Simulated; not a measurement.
# TlIO3: a listed cell, distorted in several ways

A set of self-consistent runs on TlIO3 under moves of single atoms, further strains and shifts, swapped elements, to map its energy surface near the listed cell.

Computed with an electronic-structure code (DFT PBE, scalar-relativistic, plane waves, PAW, unless a step's input says otherwise).

### Step 1. The system as given

It takes space group R3m (No. 160, trigonal). Conventional cell: a = 6.302 Å, b = 6.302 Å, c = 7.966 Å, α = 90.00°, β = 90.00°, γ = 120.00°. Around Tl (site symmetry 3m) lie 9 O at 2.94 to 3.20 Å. I (site symmetry 3m) is surrounded by 3 O at 1.82 Å. Around O (site symmetry m) lie 1 I at 1.82 Å.

Coordinates:

```xyz
5
Lattice="3.1508 1.8191 2.6554 -3.1508 1.8191 2.6554 0.0000 -3.6382 2.6554" Properties=species:S:1:pos:R:3 pbc="T T T"
Tl    0.0000    0.0000    0.0697
I     0.0000    0.0000    3.9980
O     1.3907    0.8029    4.8517
O    -1.3907    0.8029    4.8517
O     0.0000   -1.6059    4.8517
```

The structure comes from the Materials Project (structure only).

### Step 2. A distortion of lower symmetry

The change: strain xx, yy, zz, yz, xz, xy = +2.9, -1.7, +0.5, -0.5, -0.8, +4.0 %; atoms moved by 0.25 Å root mean square, at most 0.32 Å.

File input.yaml:

```yaml
crystal:
  lattice:
    - [3.2945386292, 1.9020828549, 2.6339342384]
    - [-3.1921871038, 1.6500194485, 2.6851661257]
    - [-0.1671175506, -3.5895439169, 2.6851996464]
  atoms:
    - { symbol: Tl, position: [-0.0299227851, 0.0277212801, 0.0277212801] }
    - { symbol: I, position: [0.515576002, 0.5134414845, 0.5134414845] }
    - { symbol: O, position: [0.8620370367, 0.5035388438, 0.5035388438] }
    - { symbol: O, position: [0.4950048782, 0.8577038662, 0.4352945355] }
    - { symbol: O, position: [0.4950048782, 0.4352945355, 0.8577038662] }
basis:
  ecutwfc: 420
kpoints:
  mp_grid: { grid: [6, 6, 6] }
hamiltonian:
  xc: pbe
scf:
  occupations: { method: gaussian, width: 0.02 }
output:
  forces: true
  stress: true
  eigenvalues: true
```

The log of the run, cut to the lines that bear on the results:

```text
Warning: 1 symmetry operations that the atoms keep within the bar at which the run's group was sought (crystal.symmetry.tolerance 1.0e-5, or twice it) were not taken beside the 1 unitary ones that the detection took (of a slab, those that keep its plane). If the more symmetric cell is [...]
Warning: RAYON_NUM_THREADS=1 ignored (pool sized by the plan → 1); use --threads N
[...]
Pseudopotentials: kind: paw
Pseudopotential: Tl, paw, valence charge 13, recommended cutoff 420 eV (normal), Tl.paw
Pseudopotential: I, paw, valence charge 17, recommended cutoff 420 eV (normal), I.paw
Pseudopotential: O, paw, valence charge 6, recommended cutoff 420 eV (normal), O.paw
Functional definition: PBE
[...]
Crystal: 5 atoms, lattice volume = 92.709 Å³
Basis set: ecut = 420 eV, 1819 PW (Γ), exchange–correlation on 64×60×60 points (8 copies of the dense FFT grid, shifted against one another)
Bands: 29, of which v1, the nominal top of the filled ones, is band 24 counted from 1 (23 counted from 0)
Symmetry: 1 space group operations
Space group: P1 (ITA 1), of the structure as read, at distance tolerance 4.5e-5 Å
k-points: 112 of 216 (time reversal used)
[...]
SCF iter   1: F=—  HF=-20648.840050 eV  |F-HF|=—  |Δ(HF+E_count)|=         —  Δρ=4.98e-3  dr2=2.25e-2  ethr=1.77e-3  ⟨swp⟩=8.7  Hψ=19064  notcnv=0
[...]
SCF iter   8: F=-20648.847086 eV  HF=-20648.847086 eV  |F-HF|=2.25e-8  |Δ(HF+E_count)|=   3.02e-7  Δρ=3.38e-6  dr2=1.65e-8  ethr=2.08e-10  ⟨swp⟩=6.2  Hψ=13135  notcnv=0
[...]
SCF converged after 8 iterations
Free energy (F): -20648.847086 eV
[...]
E sigma→0 (E₀):  -20648.847086 eV
Fermi energy:    8.125097 eV
[...]
--- Forces (eV/Å), atoms counted from 1 ---
  atom   1  Tl     0.08745286     0.05050816     0.12507691
  atom   2  I      3.73577842     2.15563477   -23.67154670
  atom   3  O     10.82027679     6.24711798     6.83310659
  atom   4  O    -14.99677550     9.06647314     8.35687357
  atom   5  O      0.35329939   -17.51971592     8.35644043
[...]
--- Stress (GPa, compression-positive) ---
       53.890950      -9.692059      -0.893553
       -9.692059      65.080011      -0.514765
       -0.893551      -0.514764      30.332512
  P = ⅓ Tr σ = 49.7678 GPa (497.678 kbar)
--- Band table (eV; the first three rows and the last of 112) ---
  k-point 0: bands = ["-40.1671", "-40.1428", "-39.7751", "-39.7495", "-39.6695", "-16.8829", "-12.6976", "-11.7990", "-3.4359", "-3.4316", "-3.3928", "-3.3793", "-3.3644", "-2.0205", "-0.3138", "0.1749", "0.4266", "2.7082", "3.2097", "3.7292", "3.8624", "4.5240", "4.7363", "5.1716", [...]
[...]
```

Wall time 51 s (1 thread of an Arm CPU, shared host); peak memory 0.47 GiB.

### Step 3. A distortion of lower symmetry

What differs from the listed cell: strain xx, yy, zz, yz, xz, xy = -2.6, -2.6, -4.1, +0.0, +0.0, +0.0 %; atoms moved by 0.10 Å root mean square, at most 0.11 Å.

File input.yaml:

```yaml
crystal:
  lattice:
    - [3.0690925289, 1.7719413977, 2.5467466887]
    - [-3.0690925289, 1.7719413977, 2.5467466887]
    - [0.0, -3.5438827954, 2.5467466887]
  atoms:
    - { symbol: Tl, position: [0.0199618884, 0.0199618884, 0.0199618884] }
    - { symbol: I, position: [0.5122385006, 0.5122385006, 0.5122385006] }
    - { symbol: O, position: [0.9092132021, 0.4389971073, 0.4572893117] }
    - { symbol: O, position: [0.4572893117, 0.9092132021, 0.4389971073] }
    - { symbol: O, position: [0.4389971073, 0.4572893117, 0.9092132021] }
basis:
  ecutwfc: 420
kpoints:
  mp_grid: { grid: [6, 6, 6] }
hamiltonian:
  xc: pbe
scf:
  occupations: { method: gaussian, width: 0.02 }
output:
  forces: true
  stress: true
  eigenvalues: true
```

The log of the run, cut to the lines that bear on the results:

```text
Warning: RAYON_NUM_THREADS=1 ignored (pool sized by the plan → 1); use --threads N
[...]
[... 5 set-up lines as earlier in the session ...]
[...]
Crystal: 5 atoms, lattice volume = 83.099 Å³
Basis set: ecut = 420 eV, 1623 PW (Γ), exchange–correlation on 60×60×60 points (8 copies of the dense FFT grid, shifted against one another)
Bands: 29, of which v1, the nominal top of the filled ones, is band 24 counted from 1 (23 counted from 0)
Symmetry: 3 space group operations
Space group: R3 (ITA 146), of the structure as read, at distance tolerance 4.4e-5 Å
k-points: 40 of 216 (time reversal used)
[...]
SCF iter   1: F=—  HF=-20653.816878 eV  |F-HF|=—  |Δ(HF+E_count)|=         —  Δρ=4.14e-3  dr2=7.59e-3  ethr=1.77e-3  ⟨swp⟩=8.4  Hψ=6146  notcnv=0
[...]
SCF iter   7: F=-20653.816331 eV  HF=-20653.816331 eV  |F-HF|=1.21e-8  |Δ(HF+E_count)|=   2.47e-7  Δρ=3.72e-6  dr2=1.09e-8  ethr=2.08e-10  ⟨swp⟩=6.8  Hψ=4826  notcnv=0
[...]
SCF converged after 7 iterations
Free energy (F): -20653.816331 eV
[...]
E sigma→0 (E₀):  -20653.816331 eV
Fermi energy:    9.681891 eV
[...]
--- Forces (eV/Å), atoms counted from 1 ---
  atom   1  Tl     0.00000000    -0.00000000    -0.33735689
  atom   2  I     -0.00000000     0.00000000    -4.91160910
  atom   3  O      1.59088935     0.92191041     1.74967007
  atom   4  O     -1.59384251     0.91679539     1.74967007
  atom   5  O      0.00295316    -1.83870580     1.74967007
[...]
--- Stress (GPa, compression-positive) ---
       16.879903       0.000000      -0.000000
       -0.000000      16.879903       0.000000
       -0.000000       0.000000      14.984461
  P = ⅓ Tr σ = 16.2481 GPa (162.481 kbar)
--- Band table (eV; the first three rows and the last of 40) ---
[... band rows left out ...]
[...]
```

Run time: 15 s. Hardware: 1 thread of an Arm CPU, shared host; peak memory 0.35 GiB.

### Step 4. A single atom displaced

What differs from the listed cell: atom 5 (O) moved by 0.38 Å.

File input.yaml:

```yaml
crystal:
  lattice:
    - [3.1507925805, 1.8191109445, 2.6554335853]
    - [-3.1507925805, 1.8191109445, 2.6554335853]
    - [0.0, -3.638221889, 2.6554335853]
  atoms:
    - { symbol: Tl, position: [0.00875085, 0.00875085, 0.00875085] }
    - { symbol: I, position: [0.50186733, 0.50186733, 0.50186733] }
    - { symbol: O, position: [0.90328765, 0.46189709, 0.46189709] }
    - { symbol: O, position: [0.46189709, 0.90328765, 0.46189709] }
    - { symbol: O, position: [0.5214059263, 0.4023882537, 0.90328765] }
basis:
  ecutwfc: 420
kpoints:
  mp_grid: { grid: [6, 6, 6] }
hamiltonian:
  xc: pbe
scf:
  occupations: { method: gaussian, width: 0.02 }
output:
  forces: true
  stress: true
  eigenvalues: true
```

The log of the run, cut to the lines that bear on the results:

```text
Warning: RAYON_NUM_THREADS=1 ignored (pool sized by the plan → 1); use --threads N
[...]
[... 5 set-up lines as earlier in the session ...]
[...]
Crystal: 5 atoms, lattice volume = 91.320 Å³
Basis set: ecut = 420 eV, 1779 PW (Γ), exchange–correlation on 64×64×64 points (8 copies of the dense FFT grid, shifted against one another)
Bands: 29, of which v1, the nominal top of the filled ones, is band 24 counted from 1 (23 counted from 0)
[... 2 set-up lines as earlier in the session ...]
k-points: 112 of 216 (time reversal used)
[...]
SCF iter   1: F=—  HF=-20654.316786 eV  |F-HF|=—  |Δ(HF+E_count)|=         —  Δρ=3.90e-3  dr2=1.63e-2  ethr=1.77e-3  ⟨swp⟩=8.1  Hψ=17270  notcnv=0
[...]
SCF iter   9: F=-20654.314649 eV  HF=-20654.314649 eV  |F-HF|=1.86e-8  |Δ(HF+E_count)|=   6.34e-8  Δρ=4.40e-6  dr2=2.41e-8  ethr=2.08e-10  ⟨swp⟩=4.4  Hψ=14438  notcnv=0
[...]
SCF converged after 9 iterations
Free energy (F): -20654.314649 eV
[...]
E sigma→0 (E₀):  -20654.314649 eV
Fermi energy:    7.435672 eV
[...]
--- Forces (eV/Å), atoms counted from 1 ---
  atom   1  Tl    -0.06441615     0.01922263    -0.04558109
  atom   2  I      0.91552113    -0.63135786    -0.48133460
  atom   3  O      0.55947402     0.81126666     0.12038750
  atom   4  O     -0.44323636     0.01177378     0.40256743
  atom   5  O     -0.96734477    -0.21089780     0.00403187
[...]
--- Stress (GPa, compression-positive) ---
        4.160394       2.139571      -1.286904
        2.139572       3.410527       1.055014
       -1.286905       1.055013       3.061885
  P = ⅓ Tr σ = 3.5443 GPa (35.443 kbar)
--- Band table (eV; the first three rows and the last of 112) ---
[... band rows left out ...]
[...]
```

It took 52 s on 1 thread of an Arm CPU, shared host; peak memory 0.47 GiB.

### Step 5. A distortion that keeps the symmetry

What differs from the listed cell: strain xx, yy, zz, yz, xz, xy = -1.4, -1.4, -2.9, +0.0, +0.0, +0.0 %; atoms moved by 0.06 Å root mean square, at most 0.08 Å.

File input.yaml:

```yaml
crystal:
  lattice:
    - [3.1060198179, 1.793261378, 2.5778683703]
    - [-3.1060198179, 1.793261378, 2.5778683703]
    - [0.0, -3.586522756, 2.5778683703]
  atoms:
    - { symbol: Tl, position: [0.0111937973, 0.0111937973, 0.0111937973] }
    - { symbol: I, position: [0.5011062771, 0.5011062771, 0.5011062771] }
    - { symbol: O, position: [0.8887219975, 0.468338969, 0.468338969] }
    - { symbol: O, position: [0.468338969, 0.8887219975, 0.468338969] }
    - { symbol: O, position: [0.468338969, 0.468338969, 0.8887219975] }
basis:
  ecutwfc: 420
kpoints:
  mp_grid: { grid: [6, 6, 6] }
hamiltonian:
  xc: pbe
scf:
  occupations: { method: gaussian, width: 0.02 }
output:
  forces: true
  stress: true
  eigenvalues: true
  populations: true
```

The log of the run, cut to the lines that bear on the results:

```text
Warning: RAYON_NUM_THREADS=1 ignored (pool sized by the plan → 1); use --threads N
[...]
[... 5 set-up lines as earlier in the session ...]
[...]
Crystal: 5 atoms, lattice volume = 86.151 Å³
Basis set: ecut = 420 eV, 1725 PW (Γ), exchange–correlation on 60×60×60 points (8 copies of the dense FFT grid, shifted against one another)
Bands: 29, of which v1, the nominal top of the filled ones, is band 24 counted from 1 (23 counted from 0)
Symmetry: 6 space group operations
Space group: R3m (ITA 160), of the structure as read, at distance tolerance 4.4e-5 Å
k-points: 32 of 216 (time reversal used)
[...]
SCF converged after 7 iterations
Free energy (F): -20653.624007 eV
[...]
E sigma→0 (E₀):  -20653.624007 eV
Fermi energy:    8.704247 eV
[...]
--- Forces (eV/Å), atoms counted from 1 ---
  atom   1  Tl     0.00000000     0.00000000    -0.09946810
  atom   2  I      0.00000000    -0.00000000    -6.41235979
  atom   3  O      3.72121483     2.14844438     2.17061726
  atom   4  O     -3.72121483     2.14844438     2.17061726
  atom   5  O      0.00000000    -4.29688877     2.17061726
[...]
--- Stress (GPa, compression-positive) ---
       22.260390       0.000000       0.000000
       -0.000000      22.260390      -0.000000
        0.000000      -0.000000      14.297589
  P = ⅓ Tr σ = 19.6061 GPa (196.061 kbar)
--- Band table (eV; the first three rows and the last of 32) ---
[...]
--- Löwdin populations: 5 sites ---
  site symbol       q [e]
     0     Tl     12.6530
     1      I     14.3879
     2      O      6.8540
     3      O      6.8540
     4      O      6.8540
  spilling = 0.008269 (of n_electrons = 48.000000)
```

Wall time 16 s (1 thread of an Arm CPU, shared host); peak memory 0.33 GiB.

Per atom:

```
atom  Löwdin electrons
 Tl1             12.65
  I2             14.39
  O3              6.85
  O4              6.85
  O5              6.85
```

The Löwdin counts miss 0.40 of the 48 electrons, which the atomic orbitals do not span, so they are no charges.

### Step 6. Substitution of an element, cell strained: Tl → Sc, first probe

What differs from the listed cell: Sc takes all sites of Tl, and lengths are scaled by 1.031 as a first guess of the size; strain xx, yy, zz, yz, xz, xy = +2.0, +2.0, -4.0, +0.0, +0.0, +0.0 %; atoms moved by 0.06 Å root mean square, at most 0.10 Å.

File input.yaml:

```yaml
crystal:
  lattice:
    - [3.3140181481, 1.9133492699, 2.6287129818]
    - [-3.3140181481, 1.9133492699, 2.6287129818]
    - [0.0, -3.8266985398, 2.6287129818]
  atoms:
    - { symbol: Sc, position: [0.0206886184, 0.0206886184, 0.0206886184] }
    - { symbol: I, position: [0.5030236639, 0.5030236639, 0.5030236639] }
    - { symbol: O, position: [0.8912617216, 0.4613630031, 0.4613630031] }
    - { symbol: O, position: [0.4613630031, 0.8912617216, 0.4613630031] }
    - { symbol: O, position: [0.4613630031, 0.4613630031, 0.8912617216] }
basis:
  ecutwfc: 420
kpoints:
  mp_grid: { grid: [6, 6, 6] }
hamiltonian:
  xc: pbe
scf:
  occupations: { method: gaussian, width: 0.1 }
output:
  forces: true
  stress: true
  eigenvalues: true
```

The log of the run, cut to the lines that bear on the results:

```text
[...]
SCF converged after 9 iterations
Free energy (F): -11343.964979 eV
[...]
E sigma→0 (E₀):  -11343.939902 eV
Entropy (-TS):   -0.050154 eV (-10.031 meV/atom)
Fermi energy:    7.893359 eV
[...]
--- Forces (eV/Å), atoms counted from 1 ---
  atom   1  Sc     0.00000000    -0.00000000     0.92015781
  atom   2  I     -0.00000000    -0.00000000    -2.45459438
  atom   3  O      1.57527984     0.90948824     0.51150110
  atom   4  O     -1.57527984     0.90948824     0.51150110
  atom   5  O      0.00000000    -1.81897648     0.51150110
[...]
--- Stress (GPa, compression-positive) ---
       -0.161298       0.000000      -0.000000
        0.000000      -0.161298       0.000000
       -0.000000       0.000000      -2.056999
  P = ⅓ Tr σ = -0.7932 GPa (-7.932 kbar)
--- Band table (eV; the first three rows and the last of 32) ---
  k-point 0: bands = ["-43.6690", "-41.8325", "-41.8325", "-41.7082", "-41.7082", "-41.6572", "-22.3080", "-22.3080", "-22.2330", "-15.1159", "-12.3587", "-12.3587", "-4.7810", "-1.0611", "-1.0611", "-0.8047", "3.1002", "3.1002", "3.1388", "3.1388", "3.4535", "3.5216", "7.0108", "7.7315", [...]
[...]
```

Wall time 15 s (1 thread of an Arm CPU, shared host); peak memory 0.36 GiB.

### Step 7. Substitution of an element, cell strained: Tl → Sc

input.yaml, as its differences from that of step 6:

```diff
@@ -14,3 +14,3 @@
 kpoints:
-  mp_grid: { grid: [6, 6, 6] }
+  mp_grid: { grid: [9, 9, 9] }
 hamiltonian:
```

The log of the run, cut to the lines that bear on the results:

```text
Warning: RAYON_NUM_THREADS=1 ignored (pool sized by the plan → 1); use --threads N
[...]
[... 1 set-up line as earlier in the session ...]
Pseudopotential: Sc, paw, valence charge 11, recommended cutoff 420 eV (normal), Sc.paw
[... 3 set-up lines as earlier in the session ...]
[...]
Crystal: 5 atoms, lattice volume = 100.010 Å³
Basis set: ecut = 420 eV, 1941 PW (Γ), exchange–correlation on 64×64×64 points (8 copies of the dense FFT grid, shifted against one another)
Bands: 28, of which v1, the nominal top of the filled ones, is band 23 counted from 1 (22 counted from 0)
[... 1 set-up line as earlier in the session ...]
Space group: R3m (ITA 160), of the structure as read, at distance tolerance 4.6e-5 Å
k-points: 85 of 729 (time reversal used)
[...]
SCF iter   1: F=—  HF=-11343.957687 eV  |F-HF|=—  |Δ(HF+E_count)|=         —  Δρ=6.54e-3  dr2=4.72e-2  ethr=1.77e-3  ⟨swp⟩=5.9  Hψ=10726  notcnv=0
[...]
SCF iter   9: F=-11343.959993 eV  HF=-11343.959993 eV  |F-HF|=6.18e-11  |Δ(HF+E_count)|=   6.91e-8  Δρ=5.74e-6  dr2=3.04e-8  ethr=2.17e-10  ⟨swp⟩=6.0  Hψ=10060  notcnv=0
[...]
SCF converged after 9 iterations
Free energy (F): -11343.959993 eV
[...]
E sigma→0 (E₀):  -11343.934477 eV
Entropy (-TS):   -0.051031 eV (-10.206 meV/atom)
Fermi energy:    7.888845 eV
[...]
--- Forces (eV/Å), atoms counted from 1 ---
  atom   1  Sc     0.00000000    -0.00000000     0.91851332
  atom   2  I     -0.00000000    -0.00000000    -2.43306352
  atom   3  O      1.57894228     0.91160275     0.50486837
  atom   4  O     -1.57894228     0.91160275     0.50486837
  atom   5  O      0.00000000    -1.82320550     0.50486837
[...]
--- Stress (GPa, compression-positive) ---
       -0.148663       0.000000      -0.000000
        0.000000      -0.148663      -0.000000
       -0.000000       0.000000      -2.051021
  P = ⅓ Tr σ = -0.7828 GPa (-7.828 kbar)
--- Band table (eV; the first three rows and the last of 85) ---
[... band rows left out ...]
[...]
```

Run time: 40 s. Hardware: 1 thread of an Arm CPU, shared host; peak memory 0.45 GiB.

### Step 8. Summary of results

| step | case | energy (meV/atom) | pressure (GPa) | largest force (eV/Å) | gap on the mesh (eV) |
| --- | --- | --- | --- | --- | --- |
|  | listed cell, run earlier | 0 | 4.2 | 0.85 | 2.78 |
| 2 | a distortion of lower symmetry | +1127.4 | 49.8 | 24.06 | 3.75 |
| 3 | a distortion of lower symmetry | +133.6 | 16.2 | 4.91 | 2.28 |
| 4 | a single atom displaced | +33.9 | 3.5 | 1.21 | 2.24 |
| 5 | a distortion that keeps the symmetry | +172.1 | 19.6 | 6.41 | 3.55 |
| 7 | substitution of an element, cell strained: Tl → Sc | n/a | -0.8 | 2.43 | 0.00 |

Energies are counted from the listed cell, with the smearing taken to zero. Other atoms or functionals have another zero of energy (n/a). A gap of 0.00 means none on the mesh at this level.

The listed cell carries 4.2 GPa and forces up to 0.85 eV/Å at this level, so it is not this functional's equilibrium. No comparable point lies below the listed cell. The costliest is step 2, at 1127 meV/atom. Among the distorted cells of the listed formula and level the largest force, 24.06 eV/Å, acts on I2 in step 2. Among the distorted cells of the listed formula and level the gap runs from 2.24 eV to 3.75 eV. Spin-orbit coupling is left out, which matters for the bands of I, Tl. Where forces pass 15 eV/Å atoms stand far too close, the PAW spheres overlap strongly and those numbers are rough.

The gaps are Kohn-Sham values of a semilocal functional, not quasiparticle or optical gaps. Such gaps usually fall short of the measured ones; spin-orbit coupling, left out here, narrows gaps with I, Tl, so the two errors partly cancel.
